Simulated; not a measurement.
# Hf3N2: C on a N site, part 2 of 4

What does C on a N site do to the electrons of Hf3N2 (R-3m host)? The defect is relaxed in a supercell and its densities are compared with the perfect crystal's.

DFT PBE, scalar-relativistic, plane waves, PAW. Earlier steps stand in the parts before.

### Step 3. Relaxing the defect cell

Atoms within 3.2 Å of the site are nudged at random by about 0.03 Å, and the nearest get small starting moments, so that symmetry and spin can break.

input.yaml

```yaml
crystal:
  lattice:
    - [6.397704, 0.0, 0.0]
    - [-1.599426, -0.923429, -7.754843]
    - [-1.599426, 8.310861, -1.0e-06]
  atoms:
    - { symbol: Hf, position: [0.350485, 0.661745, 0.740194] }
    - { symbol: Hf, position: [0.017151, 0.661743, 0.40686] }
    - { symbol: Hf, position: [0.683818, 0.661744, 0.073527] }
    - { symbol: Hf, position: [0.850485, 0.661745, 0.740194] }
    - { symbol: Hf, position: [0.517151, 0.661743, 0.40686] }
    - { symbol: Hf, position: [0.183818, 0.661744, 0.073527] }
    - { symbol: Hf, position: [0.8137963432, 0.3347254855, 0.9307485625], spin: 0.5 }
    - { symbol: Hf, position: [0.4893688235, 0.3355460412, 0.5941519205], spin: 0.5 }
    - { symbol: Hf, position: [0.149515, 0.338255, 0.259806] }
    - { symbol: Hf, position: [0.3134947449, 0.3391172472, 0.9253002048], spin: 0.5 }
    - { symbol: Hf, position: [0.982849, 0.338257, 0.59314] }
    - { symbol: Hf, position: [0.649515, 0.338255, 0.259806] }
    - { symbol: Hf, position: [0.0, 0.0, 0.0] }
    - { symbol: Hf, position: [0.6635478174, -0.0040981671, 0.6616135642], spin: 0.5 }
    - { symbol: Hf, position: [0.333333, 0.999999, 0.333333] }
    - { symbol: Hf, position: [0.5082824183, -0.0002460327, 0.004205094], spin: 0.5 }
    - { symbol: Hf, position: [0.1632286269, -0.0013387269, 0.6638029014], spin: 0.5 }
    - { symbol: Hf, position: [0.833333, 0.999999, 0.333333] }
    - { symbol: C, position: [0.4931853998, 0.1717600236, 0.7962492669], spin: 0.5 }
    - { symbol: "N", position: [0.1554820527, 0.161829302, 0.4652837422] }
    - { symbol: "N", position: [0.8209697147, 0.1733893577, 0.1212610716] }
    - { symbol: "N", position: [0.9871983422, 0.1660820592, 0.7973768989] }
    - { symbol: "N", position: [0.6517934856, 0.1654745243, 0.4644089568] }
    - { symbol: "N", position: [0.3311399299, 0.1651372538, 0.1350146102] }
    - { symbol: "N", position: [0.6801691076, 0.8346056507, 0.8731977686] }
    - { symbol: "N", position: [0.3458101769, 0.8425638385, 0.5364702356] }
    - { symbol: "N", position: [0.00993, 0.835748, 0.203972] }
    - { symbol: "N", position: [0.1677750914, 0.8335669844, 0.864766229] }
    - { symbol: "N", position: [0.843263, 0.835747, 0.537305] }
    - { symbol: "N", position: [0.50993, 0.835748, 0.203972] }
magnetization:
  spin_polarized: true
basis:
  ecutwfc: 420
  fft_grid_basis: typed
kpoints:
  mp_grid: { grid: [2, 2, 2] }
hamiltonian:
  xc: pbe
  pseudopotentials: { kind: paw }
scf:
  occupations: { method: gaussian, width: 0.05 }
output:
  forces: true
  stress: false
  eigenvalues: false
  bader: false
  write_density: false
  volumetric_format: npy
  populations: true
relax:
  adjacent_minimum: "off"
  max_steps: 30
  f_tol: 0.05
```

Launch:

```bash
dft run input.yaml --threads 4 --pin off --max-ram 10240MiB --backend cpu --events-out ev --progress --plain --runs-dir out
```

Output:

```text
settings of this run that can trade accuracy for cost: output.eigenvalues: false. Do not mix this run's numbers with those of runs without the same settings; the input reference describes each key
Warning: RAYON_NUM_THREADS=4 ignored (pool sized by the plan → 4); use --threads N
Engine: dft, aarch64-unknown-linux-gnu
Pseudopotentials: kind: paw
Pseudopotential: Hf, paw, valence charge 26, recommended cutoff 420 eV (normal), Hf.paw
Pseudopotential: C, paw, valence charge 4, recommended cutoff 420 eV (normal), C.paw
Pseudopotential: N, paw, valence charge 5, recommended cutoff 420 eV (normal), N.paw
Functional definition: PBE
  parameter kappa = 0.804
  parameter beta = 0.06672455060314922
  exchange = pbe_x(kappa = kappa, mu = beta*pi^2/3)
  correlation = pbe_c(beta = beta)
Crystal: 30 atoms, lattice volume = 412.328 Å³
Basis set: ecut = 420 eV, 8073 PW (Γ), exchange–correlation on 90×108×120 points (8 copies of the dense FFT grid, shifted against one another)
Bands: 319, of which v1, the nominal top of the filled ones, is band 264 counted from 1 (263 counted from 0)
Symmetry: 1 space group operations
Space group: P1 (ITA 1), of the structure as read, at distance tolerance 7.4e-5 Å
Magnetic group: BNS 1.1 (UNI 1), of the structure as read, at distance tolerance 7.4e-5 Å
k-points: 8
Non-local potential: Hf, projectors of the file, l = 0: 3, l = 1: 2, l = 2: 2, l = 3: 3
Non-local potential: C, projectors of the file, l = 0: 2, l = 1: 2, l = 2: 1
Non-local potential: N, projectors of the file, l = 0: 2, l = 1: 2, l = 2: 1
PAW form: soft (Blöchl's): semilocal exchange-correlation on the pseudo side does not see the compensation charge
PAW one-centre angular grid: Hf, 590 points (default); XC on 64 Gauss nodes
PAW one-centre angular grid: C, 110 points (default); XC on 64 Gauss nodes
PAW one-centre angular grid: N, 110 points (default); XC on 64 Gauss nodes
Initial density: superposition of atomic densities (chi_scale 0.1, normalization cell, long waves kept (reshape's long-wave potential 0.91 eV rms))
Starting moments: Σ|m| = 3.5 μB on 7 of 30 sites
Initial wavefunctions: pseudopotential atomic-orbital guess
Functional: x = pbe(κ = 0.804, μ = 0.2195149727645171), c = pbe(β = 0.06672455060314922)
SCF iter   1: F=—  HF=-287525.024423 eV  |F-HF|=—  |Δ(HF+E_count)|=         —  Δρ=4.27e-2 (↑4.27e-2 ↓4.17e-2)  dr2=2.26e2  dr2_m=2.10e-1  M=0.166 μB ∫|m|=1.044 μB  β_m=0.30  ethr=3.10e-3  ⟨swp⟩=5.1  Hψ=14545  notcnv=0  defer=108
Mixer restart at iter 1: flushing history
preconditioner: auto → Kerker (q_TF=auto, 2.842 Å⁻¹)  [metal: Δε(μ)=0.020 eV  Ē_g=17.598 eV  σ=0.050 eV  W_gap=0.22  n_scr=160 (ndim 8)  ℏωp=40.5 eV  f_vac=0.000  D(μ)=5.69/eV (n_scr^D=26)]
spin=Collinear: Kerker preconditioning applied to the charge; magnetization (m = ρ↑ − ρ↓) channel mixes plain (no charge-response kernel on spin).
SCF iter   2: F=—  HF=-287518.583060 eV  |F-HF|=—  |Δ(HF+E_count)|=    6.44e0  Δρ=3.24e-2 (↑3.24e-2 ↓3.21e-2)  dr2=1.54e2  dr2_m=1.13e-1  M=0.125 μB ∫|m|=0.863 μB  β_m=0.58  ethr=3.10e-3  ⟨swp⟩=2.0  Hψ=5987  notcnv=0  defer=780
SCF iter   3: F=—  HF=-287502.731259 eV  |F-HF|=—  |Δ(HF+E_count)|=    1.59e1  Δρ=1.39e-2 (↑1.34e-2 ↓1.39e-2)  dr2=2.45e1  dr2_m=1.56e-3  M=0.006 μB ∫|m|=0.216 μB  β_m=0.57  ethr=3.10e-3  ⟨swp⟩=3.0  Hψ=7858  notcnv=0  defer=778
SCF iter   4: F=—  HF=-287498.609718 eV  |F-HF|=—  |Δ(HF+E_count)|=    4.12e0  Δρ=8.33e-3 (↑8.15e-3 ↓8.33e-3)  dr2=1.29e0  dr2_m=7.38e-3  M=-0.178 μB ∫|m|=0.212 μB  β_m=0.64  ethr=3.10e-3  ⟨swp⟩=2.5  Hψ=8952  notcnv=0  defer=774
SCF iter   5: F=—  HF=-287499.926366 eV  |F-HF|=—  |Δ(HF+E_count)|=    1.32e0  Δρ=3.98e-3 (↑3.98e-3 ↓3.94e-3)  dr2=3.64e-1  dr2_m=8.75e-4  M=-0.084 μB ∫|m|=0.103 μB  β_m=0.67  ethr=2.44e-4  ⟨swp⟩=2.1  Hψ=8864  notcnv=0  defer=786
SCF iter   6: F=—  HF=-287500.019951 eV  |F-HF|=—  |Δ(HF+E_count)|=   9.36e-2  Δρ=1.83e-3 (↑1.83e-3 ↓1.76e-3)  dr2=1.72e-1  dr2_m=3.45e-5  M=-0.039 μB ∫|m|=0.050 μB  β_m=0.81  ethr=6.91e-5  ⟨swp⟩=2.0  Hψ=9390  notcnv=0  defer=786
SCF iter   7: F=—  HF=-287499.989549 eV  |F-HF|=—  |Δ(HF+E_count)|=         —  Δρ=7.30e-4 (↑7.26e-4 ↓7.30e-4)  dr2=1.86e-2  dr2_m=8.08e-6  M=-0.019 μB ∫|m|=0.023 μB  β_m=0.81  ethr=3.27e-5  ⟨swp⟩=2.1  Hψ=9430  notcnv=0  defer=786
Mixer restart at iter 7: flushing history
SCF iter   8: F=—  HF=-287499.989525 eV  |F-HF|=—  |Δ(HF+E_count)|=   2.41e-5  Δρ=4.24e-4 (↑4.17e-4 ↓4.24e-4)  dr2=3.26e-3  dr2_m=1.79e-6  M=-0.013 μB ∫|m|=0.015 μB  β_m=0.70  ethr=3.53e-6  ⟨swp⟩=3.1  Hψ=9558  notcnv=0  defer=786
SCF iter   9: F=—  HF=-287499.988048 eV  |F-HF|=—  |Δ(HF+E_count)|=   1.48e-3  Δρ=2.34e-4 (↑2.30e-4 ↓2.34e-4)  dr2=1.18e-3  dr2_m=1.02e-6  M=-0.011 μB ∫|m|=0.012 μB  β_m=0.69  ethr=6.18e-7  ⟨swp⟩=3.0  Hψ=9656  notcnv=0  defer=786
SCF iter  10: F=—  HF=-287499.988249 eV  |F-HF|=—  |Δ(HF+E_count)|=   2.02e-4  Δρ=1.20e-4 (↑1.20e-4 ↓1.20e-4)  dr2=6.03e-4  dr2_m=3.82e-7  M=-0.007 μB ∫|m|=0.008 μB  β_m=0.85  ethr=2.25e-7  ⟨swp⟩=2.0  Hψ=9249  notcnv=0  defer=786
SCF iter  11: F=—  HF=-287499.988213 eV  |F-HF|=—  |Δ(HF+E_count)|=   3.59e-5  Δρ=8.75e-5 (↑8.54e-5 ↓8.75e-5)  dr2=1.93e-4  dr2_m=1.33e-7  M=-0.005 μB ∫|m|=0.005 μB  β_m=0.79  ethr=1.14e-7  ⟨swp⟩=2.0  Hψ=8277  notcnv=0  defer=786
SCF iter  12: F=-287499.988156 eV  HF=-287499.988177 eV  |F-HF|=2.01e-5  |Δ(HF+E_count)|=   3.68e-5  Δρ=2.67e-5 (↑2.58e-5 ↓2.67e-5)  dr2=2.58e-5  dr2_m=3.54e-8  M=-0.002 μB ∫|m|=0.003 μB  ethr=1.19e-8  ⟨swp⟩=3.8  Hψ=18705  notcnv=0
WARN: the starting moments were not kept: the SCF closed with an absolute magnetisation of 2.7e-3 μB, where they sum to 3.5 μB in size (7 sites). That is at most 0.1 of that sum. Measured as dr2_m measures the in/out step, that magnetisation stands 1.2e-7 eV from none, at or under the dr2_threshold of 6.3e-5 eV: it is no larger than a step whose dr2_m would equal this threshold. The system may hold no moment; this SCF shows only that its start led to no more than that. To try another start: raise the starting moments (crystal.atoms[].spin, magnetization.per_species, magnetization.initial_magnetization, or on a non-collinear deck that types none of these the spinor_matrix: blocks that start its atoms; where the total moment is fixed, keep their sum and leave initial_magnetization as it is; typed ones take the place of any that the run laid by itself, positive ones on a crystal's lanthanoids without a Hubbard term where scf.initial_density.shell_occupations: [] is typed) or, if the notice of its spin-set hold's release reads "site moments contracting" or "site moments show no strong build", lengthen the hold (scf.mixing.spin_hold: { on: { confirm: 4 } }). Each may lead to a state that holds a moment. A second SCF, from the converged charge density, with the starting moments and any scf.initial_density.shell_occupations laid on it anew, would have followed, and was not run: the deck does not ask for one (magnetization.retry_lost_moments is false, the default). To let it run, set magnetization.retry_lost_moments: true and run the deck again, where that key's refused combinations let it; where memory then withholds it, that run's warning says so.
SCF 1 converged in 12 iterations: F = -287499.988156 eV  dr2 = 2.58e-5
relax step   1: F+E_penalty+E_count = -287499.98815646 eV  Δ(F+E_penalty+E_count) = +0.000e0 eV  max|allowed force component| = 1.495e0 eV/Å  Δτ_max = 0.0000 Å  (12 SCF iters, dr2 threshold 6.25e-5 eV, accepted)
[... 17 lines left out ...]
relax step   2: F+E_penalty+E_count = -287500.14595429 eV  Δ(F+E_penalty+E_count) = -1.578e-1 eV  max|allowed force component| = 1.118e0 eV/Å  Δτ_max = 0.1223 Å  (9 SCF iters, dr2 threshold 1.00e-4 eV, accepted)
[... 12 lines left out ...]
relax step   3: F+E_penalty+E_count = -287500.42799676 eV  Δ(F+E_penalty+E_count) = -2.820e-1 eV  max|allowed force component| = 1.446e-1 eV/Å  Δτ_max = 0.0724 Å  (8 SCF iters, dr2 threshold 7.81e-5 eV, accepted)
[... 16 lines left out ...]
relax step   4: F+E_penalty+E_count = -287500.42930608 eV  Δ(F+E_penalty+E_count) = -1.309e-3 eV  max|allowed force component| = 1.434e-1 eV/Å  Δτ_max = 0.0242 Å  (12 SCF iters, accepted)
[... 15 lines left out ...]
relax step   5: F+E_penalty+E_count = -287500.42601897 eV  Δ(F+E_penalty+E_count) = +3.287e-3 eV  max|allowed force component| = 1.100e-1 eV/Å  Δτ_max = 0.0206 Å  (11 SCF iters, rejected (line search))
[... 15 lines left out ...]
relax step   6: F+E_penalty+E_count = -287500.43387754 eV  Δ(F+E_penalty+E_count) = -4.571e-3 eV  max|allowed force component| = 3.568e-2 eV/Å  Δτ_max = 0.0102 Å  (11 SCF iters, accepted)
SCF converged after 11 iterations
Magnetization: -0.0000 μB (263.5000 up, 263.5000 down)
Absolute magnetization: 0.0000 μB (∫|ρ↑−ρ↓|, with the PAW one-centre terms)
Spin contamination: 0.0000 ħ² per cell (⟨S²⟩ above its minimum at these occupations)
Per-site moments (μB) at R_I (Å): [(-6.109825683557241e-9, 0.9307806749299435), (-1.7845335650825113e-8, 0.9312188695017114), (-9.040919272270355e-9, 0.9333634521652137), (1.4090579326196839e-9, 0.927622486656534), (1.2494925377737626e-8, 0.9321495981061129), (7.300629428855362e-10, 0.9320734574448907), (-1.7337709252544478e-9, 0.9305574049873285), (-3.145982998992136e-9, 0.9351350554586448), (-1.2492547110791669e-8, 0.9283805416676781), (-1.1307076658507826e-8, 0.9313707184185588), (-7.417178664359842e-9, 0.9350621856979424), (3.837934169683499e-9, 0.9314154183926096), (-1.2398925336071258e-10, 0.9294946447139695), (-3.186405590996434e-9, 0.930573537214768), (-1.6016743971406073e-9, 0.9283081782901456), (6.0242506636443876e-9, 0.9302337346291913), (2.7974198011563075e-9, 0.9302196454575555), (4.276944512322108e-9, 0.9278323266238186), (1.5919859142091284e-9, 0.9302196454575555), (1.4075082389146921e-10, 0.9305102159046521), (2.0341256622461101e-10, 0.9283805416676781), (-2.5053807898280005e-9, 0.9310474515329485), (5.129112993005857e-9, 0.929045665757554), (-8.751366850952348e-10, 0.9299600632331162), (3.269445045222773e-9, 0.9298812088896341), (4.282184633083364e-9, 0.9283081782901456), (-1.7560232218084906e-9, 0.929103981701398), (-4.346707689428126e-9, 0.927622486656534), (-4.629244411687969e-9, 0.9278323266238186), (-3.5157762969280238e-9, 0.9283332541546807)]
Free energy (F): -287500.433878 eV
Harris-Foulkes:  -287500.433878 eV  (|F-HF|=3.46e-8)
Internal energy: -287500.418972 eV  (E = F + TS)
E sigma→0 (E₀):  -287500.426425 eV
Entropy (-TS):   -0.014906 eV (-0.497 meV/atom)
Fermi energy:    21.817677 eV
--- Per-component energies (eV) ---
  E_band       = 2268.507906
  E_kinetic    = 9179.457724
  E_local      = -87930.953715  (includes V_loc(G=0)·N_el)
  E_nonlocal   = -21863.255150
  E_hartree    = 41608.278087
  E_xc         = -6130.561759
  E_vxc        = -5720.866951  (∫ρ·V_xc dr)
  E_paw        = -126199.708325  (= ΣΔE_a)
  E_vpaw       = 25387.563505  (= ΣTr[D̂ρ^β])
  E_aug_tail   = 0.001043  (compensation charges beyond the density's cutoff)
  E_ewald      = -96163.676878
  E_smearing   = -0.014906  (= −TS)
  E_closure    = -0.000000  (closes the sum)
  Σ components = -287500.433878   (vs F -287500.433878, Δ=0.00e0)
--- Forces (eV/Å), atoms counted from 1 ---
  atom   1  Hf    -0.01352745     0.00670140    -0.01845678
  atom   2  Hf    -0.01938486     0.00286708    -0.01470182
  atom   3  Hf    -0.00907432     0.00818159    -0.01239872
  atom   4  Hf    -0.00971595    -0.01265694    -0.01397736
  atom   5  Hf    -0.02822387     0.00454048    -0.01569083
  atom   6  Hf    -0.01646257    -0.00451627    -0.01283998
  atom   7  Hf     0.00061689     0.00337651    -0.00658971
  atom   8  Hf     0.01479383    -0.00827138    -0.00585053
  atom   9  Hf     0.02946963    -0.00317884     0.00750732
  atom  10  Hf     0.00349898    -0.00147161     0.00848165
  atom  11  Hf     0.00620794    -0.01353165     0.01200625
  atom  12  Hf     0.03568328     0.00587017     0.01091312
  atom  13  Hf    -0.01287355    -0.00432116     0.00061113
  atom  14  Hf     0.00021612    -0.00501259    -0.01339196
  atom  15  Hf    -0.00114630     0.00211174    -0.00583002
  atom  16  Hf    -0.00419720     0.00040368    -0.01279618
  atom  17  Hf     0.00386586    -0.00278684    -0.00692236
  atom  18  Hf     0.00304167     0.00680456    -0.00106140
  atom  19  C      0.00275147     0.00602753     0.01786431
  atom  20  N     -0.01010382     0.00934135     0.01596008
  atom  21  N     -0.00889225     0.00948072     0.01657295
  atom  22  N      0.00388765     0.01276776     0.01574652
  atom  23  N     -0.00203485     0.00523114     0.00886234
  atom  24  N     -0.01040445     0.01050526     0.00734834
  atom  25  N      0.00051342    -0.00957360     0.00573571
  atom  26  N      0.01336882    -0.00202568    -0.00286912
  atom  27  N      0.00168834    -0.00426640     0.00163767
  atom  28  N      0.00444532    -0.00641523     0.00131297
  atom  29  N      0.01396256    -0.01089290     0.00803069
  atom  30  N      0.00803781    -0.00526324     0.00489766
  max |Σ_I F_I| component: 1.12e-4 eV/Å
--- Relaxed structure (6 steps of the walk, 5 accepted, 0 SCFs on fresh bases) ---
  F+E_penalty+E_count = -287500.43387754 eV   max|allowed force component| = 3.568e-2 eV/Å
  atoms:
    - { symbol: Hf, position: [0.35151801098866914, 0.6643040883337238, 0.7426696668212706] }
    - { symbol: Hf, position: [0.018214073540554626, 0.661449815441582, 0.4083716396082093] }
    - { symbol: Hf, position: [0.6845955893235748, 0.6636777467447317, 0.07555115021976529] }
    - { symbol: Hf, position: [0.8520976561388584, 0.6644132362021675, 0.7421561140134938] }
    - { symbol: Hf, position: [0.5172687278869198, 0.6611281760219198, 0.4085292913875168] }
    - { symbol: Hf, position: [0.18536782765690105, 0.6626632336375912, 0.07603031723833552] }
    - { symbol: Hf, position: [0.815850612239255, 0.3379029346802344, 0.9249966589727673] }
    - { symbol: Hf, position: [0.4821350466951196, 0.337784271812724, 0.5907804954661352] }
    - { symbol: Hf, position: [0.1480041515364824, 0.3368668937587166, 0.2580628664344697] }
    - { symbol: Hf, position: [0.3152690343043867, 0.33797731879074056, 0.9253580732973785] }
    - { symbol: Hf, position: [0.9818945223152108, 0.3385162831669723, 0.5918390711408789] }
    - { symbol: Hf, position: [0.6480204846178097, 0.337276889995339, 0.2567109030297763] }
    - { symbol: Hf, position: [0.00021735738425245437, 0.00036827106730313793, -0.0003752709898502887] }
    - { symbol: Hf, position: [0.6657143619468651, 0.0013671687815959123, 0.6672777083752233] }
    - { symbol: Hf, position: [0.3333166629093788, 0.9995544507999543, 0.33351563394207984] }
    - { symbol: Hf, position: [0.4998558729112175, 0.001115058380109923, -0.0015794774082493526] }
    - { symbol: Hf, position: [0.16832746058869633, 0.001610801718505553, 0.6672155786892507] }
    - { symbol: Hf, position: [0.8329617291342435, 0.9995762451904378, 0.33361426309072284] }
    - { symbol: C, position: [0.49150564225934334, 0.17023218424257475, 0.7964705304294502] }
    - { symbol: N, position: [0.15681527166703704, 0.16796168916061283, 0.4621361141456938] }
    - { symbol: N, position: [0.8252955006798458, 0.16762042148783807, 0.13069981269779316] }
    - { symbol: N, position: [0.9911023884176198, 0.16831514660759486, 0.7964775796491352] }
    - { symbol: N, position: [0.6578852797688295, 0.16765969710476541, 0.46202469938982094] }
    - { symbol: N, position: [0.3236350536502092, 0.1672402884497846, 0.1305566325527336] }
    - { symbol: N, position: [0.6765268800201356, 0.8325883710076101, 0.870411831514257] }
    - { symbol: N, position: [0.34170353658296093, 0.8317563101844231, 0.53579872859333] }
    - { symbol: N, position: [0.009431228990073315, 0.8333487723684827, 0.2037148050964101] }
    - { symbol: N, position: [0.17482467009647473, 0.8323534620886847, 0.8704221127498536] }
    - { symbol: N, position: [0.8415180790617516, 0.8314133869905961, 0.5354449673690822] }
    - { symbol: N, position: [0.5089453616873231, 0.8325442271826812, 0.20479752968326465] }
--- Löwdin populations: 30 sites ---
  site symbol       q [e]    m [muB]
     0     Hf     25.5782    -0.0000
     1     Hf     25.5857    -0.0000
     2     Hf     25.5852    -0.0000
     3     Hf     25.5775     0.0000
     4     Hf     25.5870     0.0000
     5     Hf     25.5869     0.0000
     6     Hf     25.5966    -0.0000
     7     Hf     25.5874    -0.0000
     8     Hf     25.5789    -0.0000
     9     Hf     25.5946    -0.0000
    10     Hf     25.5755    -0.0000
    11     Hf     25.5782     0.0000
    12     Hf     25.2685    -0.0000
    13     Hf     25.2973    -0.0000
    14     Hf     25.2685    -0.0000
    15     Hf     25.2974     0.0000
    16     Hf     25.2976     0.0000
    17     Hf     25.2698     0.0000
    18      C      4.7217     0.0000
    19      N      5.6567    -0.0000
    20      N      5.6561    -0.0000
    21      N      5.6514    -0.0000
    22      N      5.6569     0.0000
    23      N      5.6553    -0.0000
    24      N      5.6538     0.0000
    25      N      5.6566     0.0000
    26      N      5.6584    -0.0000
    27      N      5.6544    -0.0000
    28      N      5.6613    -0.0000
    29      N      5.6564    -0.0000
  spilling = 0.002561 (of n_electrons = 527.000000)
settings of this run that can trade accuracy for cost: output.eigenvalues: false. Do not mix this run's numbers with those of runs without the same settings; the input reference describes each key
```

Run time: 6.9 min. Hardware: 4 threads of Arm Neoverse V2, shared host; peak memory 3.5 GiB.

| step | energy from step 1 (eV) | largest force component (eV/Å) |
| --- | --- | --- |
| 1 | 0.000 | 1.495 |
| 2 | -0.158 | 1.118 |
| 3 | -0.440 | 0.145 |
| 4 | -0.441 | 0.143 |
| 5 | -0.438 | 0.110 |
| 6 | -0.446 | 0.036 |

[end of part 2 of 4]
